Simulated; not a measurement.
Program: an electronic-structure code.

Input file:

```yaml
crystal:
  lattice:
    - [5.79758, 0.0, 0.0]
    - [-2.89879, 5.020852, 0.0]
    - [0.0, 0.0, 17.25328]
  atoms:
    - { symbol: W, position: [0.0, 0.0, 0.05796] }
    - { symbol: C, position: [0.33097515, 0.16557787, 0.13520664] }
    - { symbol: W, position: [7.321e-05, 3.128e-05, 0.22832484] }
    - { symbol: C, position: [0.33723555, 0.16818214, 0.29785607] }
    - { symbol: W, position: [0.0, 0.5, 0.05796] }
    - { symbol: C, position: [0.3332768, 0.66671789, 0.13355701] }
    - { symbol: W, position: [-0.00066908, 0.49982024, 0.22159753] }
    - { symbol: C, position: [0.33345408, 0.66642275, 0.28556274] }
    - { symbol: W, position: [0.5, 0.0, 0.05796] }
    - { symbol: C, position: [0.83452889, 0.16558207, 0.13520315] }
    - { symbol: W, position: [0.50035108, 0.00089803, 0.22157635] }
    - { symbol: C, position: [0.83130867, 0.16826185, 0.297847] }
    - { symbol: W, position: [0.5, 0.5, 0.05796] }
    - { symbol: C, position: [0.83448945, 0.66905636, 0.13522592] }
    - { symbol: W, position: [0.50042093, 0.49967334, 0.22160333] }
    - { symbol: C, position: [0.83147497, 0.66249009, 0.29783926] }
    - { symbol: Si, position: [0.66669593, 0.33283587, 0.35014841] }
basis:
  ecutwfc: 420.0
kpoints:
  mp_grid: { grid: [3, 3, 1] }
hamiltonian:
  xc: pbe
  pseudopotentials: { kind: paw, paw: { folder: soft_1 } }
scf:
  occupations: { method: gaussian, width: 0.05 }
  lower_state_search: "off"
  max_iter: 74
neb:
  images: 3
  f_tol: 0.05
  initial_path: idpp
  max_iterations: 8
  optimiser: lbfgs
  spring: -5.0
  constraints: [{ sites: [0, 4, 8, 12] }]
  final_atoms:
    - { symbol: W, position: [0.0, 0.0, 0.05796] }
    - { symbol: C, position: [0.33452889, 0.16558207, 0.13520315] }
    - { symbol: W, position: [0.00035108, 0.00089803, 0.22157635] }
    - { symbol: C, position: [0.33130867, 0.16826185, 0.297847] }
    - { symbol: W, position: [0.0, 0.5, 0.05796] }
    - { symbol: C, position: [0.33448945, 0.66905636, 0.13522592] }
    - { symbol: W, position: [0.00042093, 0.49967334, 0.22160333] }
    - { symbol: C, position: [0.33147497, 0.66249009, 0.29783926] }
    - { symbol: W, position: [0.5, 0.0, 0.05796] }
    - { symbol: C, position: [0.83097515, 0.16557787, 0.13520664] }
    - { symbol: W, position: [0.50007321, 3.128e-05, 0.22832484] }
    - { symbol: C, position: [0.83723555, 0.16818214, 0.29785607] }
    - { symbol: W, position: [0.5, 0.5, 0.05796] }
    - { symbol: C, position: [0.8332768, 0.66671789, 0.13355701] }
    - { symbol: W, position: [0.49933092, 0.49982024, 0.22159753] }
    - { symbol: C, position: [0.83345408, 0.66642275, 0.28556274] }
    - { symbol: Si, position: [1.16669593, 0.33283587, 0.35014841] }
  order_check: true
```

Run as:

```bash
$ dft run input.yaml --threads 4 --pin off --max-ram 10240MiB --backend cpu --events-out ev --progress --plain --runs-dir out
```

Question: What happens when this is run?

Answer: The input was rejected before any iteration.

```
Error: invalid value for `neb.spring`: must be finite and > 0; got -5 eV/Å²
```

Timing: the PBE path search behind this (17 atoms in its input) lasted 0.02 s of wall time on 4 threads of Arm Neoverse V2. The host was shared, so the time is rough. The program was a development build.
